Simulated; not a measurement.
# SiAsH₃ (triplet): correlated methods under varied settings

What do other methods and options give for SiAsH₃ (triplet) at this geometry, and how long do they take?

The runs use an electronic-structure code, Gaussian basis; the settings change from run to run.

27 further runs of the same task are left out: 12 that didn't finish, 15 set aside as unsound or not needed.

## (1) The geometry

The geometry is a PBE0/def2-TZVP stationary point (not a proven minimum). No spin-orbit coupling is included. The filled d shell of As may be among the frozen orbitals whatever the setting's name suggests; the logs give the count.

5 atoms, charge 0, spin multiplicity 3.

Atoms are counted from 1 here; the program's logs count them from 0.

Bond lengths: Si1–As2 2.344 Å, Si1–H3 1.496 Å, As2–H4 1.522 Å, As2–H5 1.522 Å. Angles: As2–Si1–H3 114.4°, Si1–As2–H4 97.3°, Si1–As2–H5 97.3°, H4–As2–H5 92.9°.

## (2) HF/6-31G

Input file in.yaml:

```yaml
crystal:
  periodic: [false, false, false]
  atoms:
    - {symbol: Si, position_ang: [0.000000, 0.139300, 1.693106]}
    - {symbol: As, position_ang: [0.000000, -0.062043, -0.642439]}
    - {symbol: H, position_ang: [0.000000, -1.165176, 2.425283]}
    - {symbol: H, position_ang: [1.102624, 0.947723, -0.924517]}
    - {symbol: H, position_ang: [-1.102625, 0.947723, -0.924517]}
basis:
  gaussian: {orbitals: 6-31G}
magnetization: {spin_polarized: false, initial_magnetization: 2}
hamiltonian: {xc: hf}
output: {orbitals: {seedname: orbitals}}
```

The run is started by

```
dft run in.yaml --threads 1 --pin off --events-out ev --progress --plain --max-ram 2393MiB
```

Log:

```text
Functional definition: HF
  name "HF"
  cite "Fock, Z. Phys. 61, 126 (1930) doi:10.1007/BF01340294"
  parent pbe
  exchange = exact_x
  correlation = 0
486 factors; integrals over basis functions are off by at most 3.2e-4 eV
mean field evaluation 1: about -68691.4158 eV, gradient 9.0e0 eV
mean field evaluation 2: about -68691.5003 eV, gradient 9.2e0 eV
mean field evaluation 4: about -68692.4137 eV, gradient 1.6e0 eV
mean field evaluation 8: about -68692.4605 eV, gradient 1.8e-1 eV
mean field evaluation 16: about -68692.4611 eV, gradient 1.0e-5 eV
mean field -68692.46106896 eV, -2524.4013828618 hartree, gradient 1.0e-5 eV, S^2 2.000000; 0 other end points of the search recorded, 0 dependent functions left out
reference -68692.46106896 eV, -2524.4013828618 hartree; 26, 24 occupied and 22, 24 virtual orbitals, 486 factors
Total energy: -68692.46106896 eV, -2524.4013828618 hartree
```

Run time: 2.5 s. Hardware: 1 thread of Intel Xeon at 2.50GHz, shared host.

## (3) NEVPT2(10,6)/cc-pVDZ

Changes to in.yaml since step 2:

```diff
@@ -9,5 +9,6 @@
 basis:
-  gaussian: {orbitals: 6-31G}
+  gaussian: {orbitals: cc-pVDZ}
 magnetization: {spin_polarized: false, initial_magnetization: 2}
-hamiltonian: {xc: hf}
-output: {orbitals: {seedname: orbitals}}
+correlation: {method: sc_nevpt2, electrons: outside_noble_gas, active_space: {window: {electrons: 10, orbitals: 6}}}
+accuracy: high
+scf: {lower_state_search: off}
```

Same command.

Log, cut to the lines that bear on the results:

```text
Functional definition: HF
  name "HF"
  cite "Fock, Z. Phys. 61, 126 (1930) doi:10.1007/BF01340294"
  parent pbe
[...]
1304 factors; integrals over basis functions are off by at most 4.5e-9 eV
[...]
mean field -68702.71578360 eV, -2524.7782366741 hartree, gradient 1.6e-8 eV, S^2 2.000000; 0 other end points of the search recorded, 0 dependent functions left out
reference -68702.71578360 eV, -2524.7782366741 hartree; 26, 24 occupied and 34, 36 virtual orbitals, 1304 factors
state -68702.71718184 eV, -2524.7782880585 hartree
state -68702.71718184 eV, -2524.7782880585 hartree; corrected -68707.13911113 eV, -2524.9407909623 hartree
WARN: 4 active orbitals are nearly empty or full. The corrections depend on them more than the energy does, and are more stable in an active space without them
Total energy: -68707.13911113 eV, -2524.9407909623 hartree
Checks for a lower state left out: stability, starts, cluster_reference, orbital_swaps, neighbouring_geometries, increment
```

Wall time 13 s (1 thread of Intel Xeon at 2.50GHz, shared host).

From the report: 16 determinants; active occupations 2.00, 2.00, 2.00, 2.00, 1.00, 1.00. The report marks this result as in doubt.

## (4) MP2 on ROHF/6-31G

Changes to in.yaml since step 3:

```diff
@@ -9,6 +9,5 @@
 basis:
-  gaussian: {orbitals: cc-pVDZ}
+  gaussian: {orbitals: 6-31G}
 magnetization: {spin_polarized: false, initial_magnetization: 2}
-correlation: {method: sc_nevpt2, electrons: outside_noble_gas, active_space: {window: {electrons: 10, orbitals: 6}}}
+correlation: {method: mp2, electrons: valence}
 accuracy: high
-scf: {lower_state_search: off}
```

The command is unchanged.

Log:

```text
Functional definition: HF
  name "HF"
  cite "Fock, Z. Phys. 61, 126 (1930) doi:10.1007/BF01340294"
  parent pbe
  exchange = exact_x
  correlation = 0
915 factors; integrals over basis functions are off by at most 4.2e-9 eV
mean field evaluation 1: about -68691.5056 eV, gradient 9.1e0 eV
mean field evaluation 2: about -68691.5103 eV, gradient 9.1e0 eV
mean field evaluation 4: about -68692.4186 eV, gradient 1.6e0 eV
mean field evaluation 8: about -68692.4616 eV, gradient 8.1e-4 eV
mean field -68692.46158459 eV, -2524.4014018108 hartree, gradient 4.9e-8 eV, S^2 2.000000; 0 other end points of the search recorded, 0 dependent functions left out
mean field evaluation 16: about -68691.5012 eV, gradient 7.3e0 eV
14 core orbitals not correlated: weight in the atoms' cores, before any rotation towards them, 1.000 or more for the frozen orbitals, at most 0.000 for the correlated occupied ones
reference -68692.46158459 eV, -2524.4014018108 hartree; 12, 10 occupied and 22, 24 virtual orbitals, 915 factors
second order -6.45889173 eV of doubles, -0.02793860 eV of singles
Total energy: -68698.94841491 eV, -2524.6397884284 hartree
```

Wall time 5.5 s (1 thread of Intel Xeon at 2.50GHz, shared host).

## (5) CCSD on ROHF/cc-pVDZ

Changes to in.yaml since step 4:

```diff
@@ -9,5 +9,4 @@
 basis:
-  gaussian: {orbitals: 6-31G}
+  gaussian: {orbitals: cc-pVDZ}
 magnetization: {spin_polarized: false, initial_magnetization: 2}
-correlation: {method: mp2, electrons: valence}
-accuracy: high
+correlation: {method: ccsd, electrons: valence}
```

Same command.

Log, cut to the lines that bear on the results:

```text
Functional definition: HF
  name "HF"
  cite "Fock, Z. Phys. 61, 126 (1930) doi:10.1007/BF01340294"
  parent pbe
[...]
643 factors; integrals over basis functions are off by at most 1.1e-3 eV
[...]
mean field -68702.71567787 eV, -2524.7782327886 hartree, gradient 3.2e-6 eV, S^2 2.000000; 0 other end points of the search recorded, 0 dependent functions left out
14 core orbitals not correlated: weight in the atoms' cores, before any rotation towards them, 1.000 or more for the frozen orbitals, at most 0.000 for the correlated occupied ones
reference -68702.71567787 eV, -2524.7782327886 hartree; 12, 10 occupied and 34, 36 virtual orbitals, 643 factors
second order -5.42409589 eV of doubles, -0.04496185 eV of singles
cycle   1  -6.16408542 eV  change   -6.9e-1 eV  update   7.7e-2
[...]
cycle  11  -6.49777224 eV  change    1.3e-6 eV  update   1.6e-5
Total energy: -68709.21345012 eV, -2525.0170215142 hartree
```

It took 11 s on 1 thread of Intel Xeon at 2.50GHz, shared host.

From the report: correlation -6.4978 eV; T1 0.020; largest double amplitude 0.04.

## (6) CCSDT(Q)/B on ROHF/STO-3G

Changes to in.yaml since step 5:

```diff
@@ -9,4 +9,5 @@
 basis:
-  gaussian: {orbitals: cc-pVDZ}
+  gaussian: {orbitals: STO-3G}
 magnetization: {spin_polarized: false, initial_magnetization: 2}
-correlation: {method: ccsd, electrons: valence}
+correlation: {method: ccsdt_q_b, electrons: outside_noble_gas}
+scf: {omitted_lower_state_checks: [cluster_reference]}
```

Launched as before.

Log, cut to the lines that bear on the results:

```text
Functional definition: HF
  name "HF"
  cite "Fock, Z. Phys. 61, 126 (1930) doi:10.1007/BF01340294"
  parent pbe
[...]
428 factors; integrals over basis functions are off by at most 6.8e-8 eV
[...]
mean field -67934.42301441 eV, -2496.5439981736 hartree, gradient 4.9e-6 eV, S^2 2.000000; 0 other end points of the search recorded, 0 dependent functions left out
19 core orbitals not correlated: weight in the atoms' cores, before any rotation towards them, 0.995 or more for the frozen orbitals, at most 0.004 for the correlated occupied ones
reference -67934.42301441 eV, -2496.5439981736 hartree; 7, 5 occupied and 4, 6 virtual orbitals, 428 factors
second order -1.38717503 eV of doubles, -0.00829626 eV of singles
cycle   1  -1.84789427 eV  change   -4.5e-1 eV  update   6.5e-2
[...]
cycle  14  -2.16407120 eV  change    8.5e-7 eV  update   5.1e-7
perturbative correction -0.00052908 eV, -0.0000194432 hartree
Total energy: -67936.58761469 eV, -2496.6235457667 hartree
Checks for a lower state left out: cluster_reference
```

Wall time 7.5 s (1 thread of Intel Xeon at 2.50GHz, shared host).

From the report: correlation -2.1646 eV; T1 0.014; largest double amplitude 0.07.

## (7) BCCD on UHF/def2-SVP

Changes to in.yaml since step 6:

```diff
@@ -9,5 +9,4 @@
 basis:
-  gaussian: {orbitals: STO-3G}
-magnetization: {spin_polarized: false, initial_magnetization: 2}
-correlation: {method: ccsdt_q_b, electrons: outside_noble_gas}
-scf: {omitted_lower_state_checks: [cluster_reference]}
+  gaussian: {orbitals: def2-SVP}
+magnetization: {spin_polarized: true, initial_magnetization: 2}
+correlation: {method: bccd, electrons: outside_noble_gas}
```

Same command.

Log, cut to the lines that bear on the results:

```text
Functional definition: HF
  name "HF"
  cite "Fock, Z. Phys. 61, 126 (1930) doi:10.1007/BF01340294"
  parent pbe
[...]
637 factors; integrals over basis functions are off by at most 1.1e-3 eV
[...]
mean field -68693.50765425 eV, -2524.4398441619 hartree, gradient 2.6e-6 eV, S^2 2.013745; 0 other end points of the search recorded, 0 dependent functions left out
19 core orbitals not correlated: weight in the atoms' cores, before any rotation towards them, 1.000 or more for the frozen orbitals, at most 0.000 for the correlated occupied ones
reference -68693.50765425 eV, -2524.4398441619 hartree; 7, 5 occupied and 39, 41 virtual orbitals, 637 factors
second order -4.88625423 eV of doubles, -0.00000000 eV of singles
cycle   1  -5.63520922 eV  change   -7.5e-1 eV  update   7.3e-2
[...]
cycle  12  -5.91938124 eV  change   -3.0e-6 eV  update   7.4e-6
Total energy: -68699.42703549 eV, -2524.6573774100 hartree
```

It took 10 s on 1 thread of Intel Xeon at 2.50GHz, shared host.

From the report: ⟨S²⟩ of the determinant 2.014 (pure triplet: 2.00); correlation -5.9194 eV; largest double amplitude 0.04.

## (8) CCSD/6-31G

Changes to in.yaml since step 7:

```diff
@@ -9,4 +9,7 @@
 basis:
-  gaussian: {orbitals: def2-SVP}
+  gaussian: {orbitals: 6-31G}
 magnetization: {spin_polarized: true, initial_magnetization: 2}
-correlation: {method: bccd, electrons: outside_noble_gas}
+hamiltonian: {xc: {name: r2SCAN}}
+correlation: {method: ccsd, electrons: valence}
+scf: {lower_state_search: light}
+output: {forces: true}
```

Same command.

Log, cut to the lines that bear on the results:

```text
Functional definition: r2SCAN
  name "r2SCAN"
  cite "Furness, Kaplan, Ning, Perdew & Sun, J. Phys. Chem. Lett. 11, 8208 (2020) doi:10.1021/acs.jpclett.0c02405"
  cite "Furness, Kaplan, Ning, Perdew & Sun, J. Phys. Chem. Lett. 11, 9248 (2020) doi:10.1021/acs.jpclett.0c03077"
  parent r2scan
[...]
486 factors; integrals over basis functions are off by at most 3.2e-4 eV
[...]
mean field -68753.10236269 eV, -2526.6299093023 hartree, gradient 4.3e-6 eV, S^2 2.004596; 0 other end points of the search recorded, 0 dependent functions left out
14 core orbitals not correlated: weight in the atoms' cores, before any rotation towards them, 1.000 or more for the frozen orbitals, at most 0.000 for the correlated occupied ones
reference -68692.13916148 eV, -2524.3895529800 hartree; 12, 10 occupied and 22, 24 virtual orbitals, 486 factors
second order -6.67110898 eV of doubles, -0.22307374 eV of singles
cycle   1  -6.92675493 eV  change   -4.0e-2 eV  update   6.4e-2
[...]
cycle  12  -7.22597004 eV  change    6.4e-7 eV  update   1.8e-6
[...]
Total energy: -68699.36513151 eV, -2524.6551024810 hartree
Atom 0 at     0.000000     0.139300     1.693106 Å, force     0.000000     0.359917     0.873084 eV/Å
Atom 1 at     0.000000    -0.062043    -0.642439 Å, force     0.000001    -0.336742    -0.800754 eV/Å
Atom 2 at     0.000000    -1.165176     2.425283 Å, force     0.000000    -0.404642     0.289217 eV/Å
Atom 3 at     1.102624     0.947723    -0.924517 Å, force     0.320322     0.190735    -0.180773 eV/Å
Atom 4 at    -1.102625     0.947723    -0.924517 Å, force    -0.320322     0.190733    -0.180773 eV/Å
Dipole moment:    -0.000000     0.152094    -0.044911 e Å
```

Run time: 21 s. Hardware: 1 thread of Intel Xeon at 2.50GHz, shared host.

From the report: ⟨S²⟩ of the determinant 2.005 (pure triplet: 2.00); correlation -7.2260 eV; T1 0.014; largest double amplitude 0.05. The orbitals are Kohn-Sham ones, so correlation energy and T1 don't compare with those on Hartree-Fock orbitals.

## (9) BCCD on ROHF/def2-SVP

Changes to in.yaml since step 8:

```diff
@@ -9,7 +9,5 @@
 basis:
-  gaussian: {orbitals: 6-31G}
-magnetization: {spin_polarized: true, initial_magnetization: 2}
-hamiltonian: {xc: {name: r2SCAN}}
-correlation: {method: ccsd, electrons: valence}
-scf: {lower_state_search: light}
+  gaussian: {orbitals: def2-SVP}
+magnetization: {spin_polarized: false, initial_magnetization: 2}
+correlation: {method: bccd, electrons: outside_noble_gas}
 output: {forces: true}
```

Launched as before.

Log, cut to the lines that bear on the results:

```text
Functional definition: HF
  name "HF"
  cite "Fock, Z. Phys. 61, 126 (1930) doi:10.1007/BF01340294"
  parent pbe
[...]
637 factors; integrals over basis functions are off by at most 1.1e-3 eV
[...]
mean field -68693.42953454 eV, -2524.4369733155 hartree, gradient 2.9e-6 eV, S^2 2.000000; 0 other end points of the search recorded, 0 dependent functions left out
19 core orbitals not correlated: weight in the atoms' cores, before any rotation towards them, 1.000 or more for the frozen orbitals, at most 0.000 for the correlated occupied ones
reference -68693.42953454 eV, -2524.4369733155 hartree; 7, 5 occupied and 39, 41 virtual orbitals, 637 factors
second order -4.91592700 eV of doubles, -0.04354133 eV of singles
cycle   1  -5.71197496 eV  change   -7.5e-1 eV  update   7.4e-2
[...]
cycle  14  -5.99697848 eV  change    1.5e-6 eV  update   1.1e-6
[...]
Total energy: -68699.42651302 eV, -2524.6573582099 hartree
Atom 0 at     0.000000     0.139300     1.693106 Å, force     0.000000    -0.067353     0.366605 eV/Å
Atom 1 at     0.000000    -0.062043    -0.642439 Å, force    -0.000000     0.043042    -0.365554 eV/Å
Atom 2 at     0.000000    -1.165176     2.425283 Å, force    -0.000000     0.076546    -0.009227 eV/Å
Atom 3 at     1.102624     0.947723    -0.924517 Å, force    -0.001017    -0.026118     0.004088 eV/Å
Atom 4 at    -1.102625     0.947723    -0.924517 Å, force     0.001017    -0.026118     0.004088 eV/Å
Dipole moment:    -0.000000     0.101240    -0.068730 e Å
```

Wall time 22 s (1 thread of Intel Xeon at 2.50GHz, shared host).

From the report: correlation -5.9970 eV; largest double amplitude 0.04.

## (10) HF/cc-pVDZ

Changes to in.yaml since step 9:

```diff
@@ -9,5 +9,5 @@
 basis:
-  gaussian: {orbitals: def2-SVP}
-magnetization: {spin_polarized: false, initial_magnetization: 2}
-correlation: {method: bccd, electrons: outside_noble_gas}
-output: {forces: true}
+  gaussian: {orbitals: cc-pVDZ}
+magnetization: {spin_polarized: true, initial_magnetization: 2}
+hamiltonian: {xc: hf}
+output: {forces: true, orbitals: {seedname: orbitals}}
```

The command is unchanged.

Log, cut to the lines that bear on the results:

```text
Functional definition: HF
  name "HF"
  cite "Fock, Z. Phys. 61, 126 (1930) doi:10.1007/BF01340294"
  parent pbe
[...]
643 factors; integrals over basis functions are off by at most 1.1e-3 eV
[...]
mean field -68702.79614945 eV, -2524.7811900646 hartree, gradient 2.3e-5 eV, S^2 2.014495; 0 other end points of the search recorded, 0 dependent functions left out
[...]
reference -68702.79614945 eV, -2524.7811900646 hartree; 26, 24 occupied and 34, 36 virtual orbitals, 643 factors
Total energy: -68702.79614945 eV, -2524.7811900646 hartree
Atom 0 at     0.000000     0.139300     1.693106 Å, force     0.000000    -0.179996     0.451693 eV/Å
Atom 1 at     0.000000    -0.062043    -0.642439 Å, force    -0.000000     0.418514    -0.508969 eV/Å
Atom 2 at     0.000000    -1.165176     2.425283 Å, force    -0.000000     0.149956    -0.000205 eV/Å
Atom 3 at     1.102624     0.947723    -0.924517 Å, force    -0.071509    -0.194237     0.028740 eV/Å
Atom 4 at    -1.102625     0.947723    -0.924517 Å, force     0.071509    -0.194237     0.028740 eV/Å
Dipole moment:    -0.000000     0.128795    -0.013969 e Å
```

Run time: 5.5 s. Hardware: 1 thread of Intel Xeon at 2.50GHz, shared host.

From the report: ⟨S²⟩ of the determinant 2.014 (pure triplet: 2.00).

## (11) All runs side by side

Where basis and cores are those of an earlier UCCSDT(Q)/cc-pVDZ run (-68708.9568 eV), and the state is the same kind, the miss against it is given. † marks a result that the program doubts.

```tsv
level	correlated	functions	energy (eV)	from UCCSDT(Q) (meV)	time
HF/6-31G		48	-68692.4611		2.5 s
NEVPT2(10,6)/cc-pVDZ †	outside noble gas	60	-68707.1391	1817.7	13 s
MP2 on ROHF/6-31G	valence	48	-68698.9484		5.5 s
CCSD on ROHF/cc-pVDZ	valence	60	-68709.2135		11 s
CCSDT(Q)/B on ROHF/STO-3G	outside noble gas	30	-67936.5876		7.5 s
BCCD on UHF/def2-SVP	outside noble gas	65	-68699.4270		10 s
CCSD/6-31G (on r2SCAN orbitals)	valence	48	-68699.3651		21 s
BCCD on ROHF/def2-SVP	outside noble gas	65	-68699.4265		22 s
HF/cc-pVDZ		60	-68702.7961	6160.7	5.5 s
```

## (12) Results

| quantity | value |
| --- | --- |
| runs | 9 |
| quickest | HF/6-31G, 2.5 s |
| slowest | BCCD on ROHF/def2-SVP, 22 s |

**Reading.** Total energies in different bases, with other cores or another treatment of relativity can't be set against each other. BCCD on ROHF/def2-SVP took 9 times as long as HF/6-31G; the jobs differ in more than the method. Hartree-Fock, CASSCF and CASCI lack dynamic correlation by design.
